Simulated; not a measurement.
**FH3HfO2Se: trial inputs and their diagnosis**

3 inputs were typed for FH3HfO2Se. Each is run as it stands; the log then has to tell whether the result can be used.

Computed with an electronic-structure code, Gaussian basis. Level: the settings change from run to run.

### Step 1. The relaxed structure

An earlier PBE0-D4 in a triple-zeta def2 set relaxation fixed the geometry. Hf takes a core potential in def2 sets; no spin-orbit term is included.

SMILES `[OH][Hf]([OH])([F])[SeH]`, 8 atoms, charge 0, spin multiplicity 1.

Atoms are counted from 1 here; the program's logs count them from 0.

Bond lengths: O1–Hf2 1.906 Å, O1–H6 0.951 Å, Hf2–O3 1.903 Å, Hf2–F4 1.911 Å, Hf2–Se5 2.603 Å, O3–H7 0.952 Å, Se5–H8 1.472 Å. Angles: Hf2–O1–H6 169.0°, O1–Hf2–O3 114.3°, O1–Hf2–F4 107.5°, O1–Hf2–Se5 109.5°, O3–Hf2–F4 110.0°, O3–Hf2–Se5 105.2°, F4–Hf2–Se5 110.4°, Hf2–O3–H7 168.5°, Hf2–Se5–H8 89.7°.

Coordinates:

```xyz
8
charge 0, multiplicity 1
O    -0.7753    1.3544    0.7630
Hf   -0.0495   -0.3160    0.1997
O     1.7525   -0.6086    0.7383
F    -1.1721   -1.6966    0.8976
Se   -0.0068   -0.4098   -2.4013
H    -0.9656    2.2286    1.0863
H     2.6095   -0.6372    1.1510
H    -1.3927    0.0853   -2.4348
```

### Step 2. Attempt 1

Input file in.yaml:

```yaml
crystal:
  periodic: [false, false, false]
  atoms:
    - {symbol: O, position_ang: [-0.775261, 1.354384, 0.763006]}
    - {symbol: Hf, position_ang: [-0.049523, -0.316008, 0.199742]}
    - {symbol: O, position_ang: [1.752453, -0.608635, 0.738300]}
    - {symbol: F, position_ang: [-1.172139, -1.696583, 0.897620]}
    - {symbol: Se, position_ang: [-0.006757, -0.409842, -2.401262]}
    - {symbol: H, position_ang: [-0.965603, 2.228618, 1.086328]}
    - {symbol: H, position_ang: [2.609544, -0.637209, 1.151043]}
    - {symbol: H, position_ang: [-1.392714, 0.085266, -2.434767]}
basis:
  gaussian: {orbitals: x2c-TZVPPall, point_charges: [{charge: 2.00, position_ang: [6.409, -0.295, -0.280]}]}
total_charge: 4
hamiltonian: {xc: {name: SPW92}}
output: {forces: true}
```

Started as:

```console
dft run in.yaml --threads 4 --pin off --events-out ev --progress --plain --max-ram 10444MiB
```

Log:

```text
Functional definition: SPW92
  name "SPW92"
  cite "Dirac, Proc. Camb. Phil. Soc. 26, 376 (1930) doi:10.1017/S0305004100016108"
  cite "Slater, Phys. Rev. 81, 385 (1951) doi:10.1103/PhysRev.81.385"
  cite "Perdew & Wang, Phys. Rev. B 45, 13244 (1992) doi:10.1103/PhysRevB.45.13244"
  exchange = slater_x
  correlation = pw_c
1809 factors; their error is unknown
mean field evaluation 1: about -482730.3886 eV, gradient 2.5e2 eV
mean field evaluation 2: about -480985.8609 eV, gradient 6.7e2 eV
mean field evaluation 4: about -482666.4447 eV, gradient 2.3e2 eV
mean field evaluation 8: about -482847.2119 eV, gradient 1.1e1 eV
mean field evaluation 16: about -482847.9772 eV, gradient 8.1e-1 eV
mean field evaluation 32: about -482844.3701 eV, gradient 2.9e1 eV
mean field evaluation 64: about -482847.2693 eV, gradient 1.5e1 eV
mean field evaluation 96: about -482844.9923 eV, gradient 1.1e1 eV
mean field evaluation 128: about -482847.2239 eV, gradient 1.7e1 eV
mean field evaluation 160: about -482827.7270 eV, gradient 6.8e1 eV
mean field evaluation 192: about -482837.1224 eV, gradient 3.6e1 eV
mean field evaluation 224: about -482847.4450 eV, gradient 3.4e0 eV
mean field -482847.97106486 eV, -17744.3356505238 hartree, gradient 5.1e-6 eV, S^2 0.000000; 16 other end points of the search recorded, 0 dependent functions left out
the calculation of the forces begins
reference -482847.97113394 eV, -17744.3356530624 hartree; 65, 65 occupied and 215, 215 virtual orbitals, 1809 factors
Total energy: -482847.97113394 eV, -17744.3356530624 hartree
Relativity: scalar
Atom 0 at    -0.775261     1.354384     0.763006 Å, force     0.796051    -2.051957    -1.041328 eV/Å
Atom 1 at    -0.049523    -0.316008     0.199742 Å, force    -1.564281    -2.347399     3.845153 eV/Å
Atom 2 at     1.752453    -0.608635     0.738300 Å, force    -1.905368     0.713330    -1.248309 eV/Å
Atom 3 at    -1.172139    -1.696583     0.897620 Å, force     0.381400     0.536324    -0.275832 eV/Å
Atom 4 at    -0.006757    -0.409842    -2.401262 Å, force     0.859031    -0.696252    -3.983319 eV/Å
Atom 5 at    -0.965603     2.228618     1.086328 Å, force    -1.262467     3.759398     1.673326 eV/Å
Atom 6 at     2.609544    -0.637209     1.151043 Å, force     1.954052    -0.491624     1.822437 eV/Å
Atom 7 at    -1.392714     0.085266    -2.434767 Å, force    -1.948862     0.565424    -0.665819 eV/Å
Dipole moment:    -0.143485     0.977005    -0.925989 e Å
```

Run time: 40 s. Hardware: 4 threads of Intel Xeon Platinum 8259CL at 2.50GHz, shared host; peak memory 1.1 GiB.

**Diagnosis.** It ended without an error, which proves nothing about the input. The charge is far from anything that the molecule holds. It asks for charge +4; the species has 0. Its energy belongs to another ion. Cure: type the charge that the molecule really has, and remove the point charge.

### Step 3. Attempt 2

Input file in.yaml:

```yaml
crystal:
  periodic: [false, false, false]
  atoms:
    - {symbol: O, position_ang: [-0.775261, 1.354384, 0.763006]}
    - {symbol: Hf, position_ang: [-0.049523, -0.316008, 0.199742]}
    - {symbol: O, position_ang: [1.752453, -0.608635, 0.738300]}
    - {symbol: F, position_ang: [-1.172139, -1.696583, 0.897620]}
    - {symbol: Se, position_ang: [-0.006757, -0.409842, -2.401262]}
    - {symbol: H, position_ang: [-0.965603, 2.228618, 1.086328]}
    - {symbol: H, position_ang: [2.609544, -0.637209, 1.151043]}
    - {symbol: H, position_ang: [-1.392714, 0.085266, -2.434767]}
basis:
  gaussian: {orbitals: def2-mTZVP}
total_charge: 4
hamiltonian: {xc: {name: BHLYP}}
scf: {lower_state_search: light}
```

Same command.

Log:

```text
Functional definition: BHLYP
  name "BHLYP"
  cite "Becke, J. Chem. Phys. 98, 1372 (1993) doi:10.1063/1.464304"
  cite "Becke, Phys. Rev. A 38, 3098 (1988) doi:10.1103/PhysRevA.38.3098"
  cite "Lee, Yang & Parr, Phys. Rev. B 37, 785 (1988) doi:10.1103/PhysRevB.37.785"
  parameter a = 0.5
  exchange = (1 - a)*b88_x + a*exact_x
  correlation = lyp_c
1514 factors; their error is unknown
mean field evaluation 1: about -73360.8999 eV, gradient 2.0e2 eV
mean field evaluation 2: about -72195.2150 eV, gradient 5.8e2 eV
mean field evaluation 4: about -73272.8492 eV, gradient 2.1e2 eV
mean field evaluation 8: about -73439.5239 eV, gradient 7.5e0 eV
mean field evaluation 16: about -73441.3601 eV, gradient 6.3e-1 eV
mean field evaluation 32: about -73441.3607 eV, gradient 2.1e-4 eV
mean field evaluation 64: about -73441.2382 eV, gradient 2.2e0 eV
mean field evaluation 96: about -73441.4336 eV, gradient 1.5e0 eV
mean field -73441.52213525 eV, -2698.9261580186 hartree, gradient 2.4e-6 eV, S^2 0.000000; 12 other end points of the search recorded, 0 dependent functions left out
reference -73441.52229908 eV, -2698.9261640393 hartree; 35, 35 occupied and 113, 113 virtual orbitals, 1514 factors
Total energy: -73441.52229908 eV, -2698.9261640393 hartree
```

Wall time 24 s (4 threads of Intel Xeon Platinum 8259CL at 2.50GHz, shared host); peak memory 0.6 GiB.

What is wrong: The run converged, but a converged run isn't a right one. The charge is far from anything that the molecule holds. It asks for charge +4; the species has 0. Its energy belongs to another ion. To mend it, type the charge that the molecule really has.

### Step 4. Attempt 3

Input file in.yaml:

```yaml
crystal:
  periodic: [false, false, false]
  atoms:
    - {symbol: O, position_ang: [-1.705971, 2.974256, 1.665075]}
    - {symbol: Hf, position_ang: [0.096834, -0.848110, 0.852946]}
    - {symbol: O, position_ang: [3.847807, -1.882949, 1.848171]}
    - {symbol: F, position_ang: [-2.440563, -3.697997, 1.871541]}
    - {symbol: Se, position_ang: [0.167346, -0.887711, -5.149196]}
    - {symbol: H, position_ang: [-2.028646, 4.827861, 2.510108]}
    - {symbol: H, position_ang: [5.902434, -1.341200, 2.661148]}
    - {symbol: H, position_ang: [-3.034356, 0.390955, -5.350026]}
basis:
  gaussian: {orbitals: def2-TZVP}
hamiltonian: {xc: {name: PBEsol}}
output: {forces: true}
```

Same command.

Log:

```text
Functional definition: PBEsol
  name "PBEsol"
  cite "Perdew et al., Phys. Rev. Lett. 100, 136406 (2008) doi:10.1103/PhysRevLett.100.136406"
  cite "Perdew, Burke & Ernzerhof, Phys. Rev. Lett. 77, 3865 (1996) doi:10.1103/PhysRevLett.77.3865"
  parent pbesol
  exchange = pbesol_x
  correlation = pbesol_c
1322 factors; their error is unknown
mean field evaluation 1: about -73329.2820 eV, gradient 1.4e2 eV
mean field evaluation 2: about -71502.1754 eV, gradient 5.2e2 eV
mean field evaluation 4: about -72645.1009 eV, gradient 2.9e2 eV
mean field evaluation 8: about -73403.4216 eV, gradient 1.4e1 eV
mean field evaluation 16: about -73406.1016 eV, gradient 5.3e-1 eV
mean field evaluation 32: about -73406.1391 eV, gradient 2.1e-1 eV
mean field evaluation 64: about -73406.1603 eV, gradient 3.4e-3 eV
mean field evaluation 96: about -73406.0928 eV, gradient 2.8e0 eV
mean field evaluation 128: about -73406.1567 eV, gradient 2.4e-1 eV
mean field evaluation 160: about -73405.1241 eV, gradient 1.2e1 eV
mean field evaluation 192: about -73406.0591 eV, gradient 2.1e0 eV
mean field evaluation 224: about -73406.1600 eV, gradient 2.3e-3 eV
mean field evaluation 256: about -73406.1586 eV, gradient 8.9e-2 eV
mean field evaluation 288: about -73406.1015 eV, gradient 4.3e-1 eV
mean field evaluation 320: about -73406.1548 eV, gradient 5.6e-1 eV
mean field -73406.16029212 eV, -2697.6266342528 hartree, gradient 1.3e-6 eV, S^2 0.000000; 10 other end points of the search recorded, 0 dependent functions left out
the calculation of the forces begins
reference -73406.16036885 eV, -2697.6266370727 hartree; 37, 37 occupied and 162, 162 virtual orbitals, 1322 factors
Total energy: -73406.16036885 eV, -2697.6266370727 hartree
Atom 0 at    -1.705971     2.974256     1.665075 Å, force    -0.404415     2.514105     1.150553 eV/Å
Atom 1 at     0.096834    -0.848110     0.852946 Å, force    -0.118668    -0.464604     0.429508 eV/Å
Atom 2 at     3.847807    -1.882949     1.848171 Å, force     1.600457     0.616511     0.661788 eV/Å
Atom 3 at    -2.440563    -3.697997     1.871541 Å, force     0.550220     0.630154    -0.235101 eV/Å
Atom 4 at     0.167346    -0.887711    -5.149196 Å, force    -0.905703     0.364786     0.010645 eV/Å
Atom 5 at    -2.028646     4.827861     2.510108 Å, force     0.535172    -2.811255    -1.241438 eV/Å
Atom 6 at     5.902434    -1.341200     2.661148 Å, force    -2.165014    -0.486387    -0.836168 eV/Å
Atom 7 at    -3.034356     0.390955    -5.350026 Å, force     0.907951    -0.363310     0.060213 eV/Å
Dipole moment:     0.752276     1.071388    -0.364997 e Å
```

Run time: 46 s. Hardware: 4 threads of Intel Xeon Platinum 8259CL at 2.50GHz, shared host; peak memory 0.34 GiB.

Diagnosis: The run converged, but a converged run isn't a right one. The geometry is stretched to more than twice its size. The shortest distance is 2.06 Å (O1–H6), against 0.95 Å in the relaxed molecule. Its coordinates are also moved off the relaxed structure (shortest distance 2.06 Å, against 0.95 Å), and have to be restored too. Its energy is no property of the relaxed molecule. Fix: use the relaxed coordinates.

### Step 5. Summary

| attempt | level | ended | cause | time |
| --- | --- | --- | --- | --- |
| 1 | SPW92/x2c-TZVPPall | converged | the charge is far from anything that the molecule holds | 40 s |
| 2 | BHLYP/def2-mTZVP | converged | the charge is far from anything that the molecule holds | 24 s |
| 3 | PBEsol/def2-TZVP | converged | the geometry is stretched to more than twice its size | 46 s |

**Reading.** 3 converged. The dangerous case is the input that converges on a wrong geometry, charge, spin, basis or grid: often only a look at the input shows it.
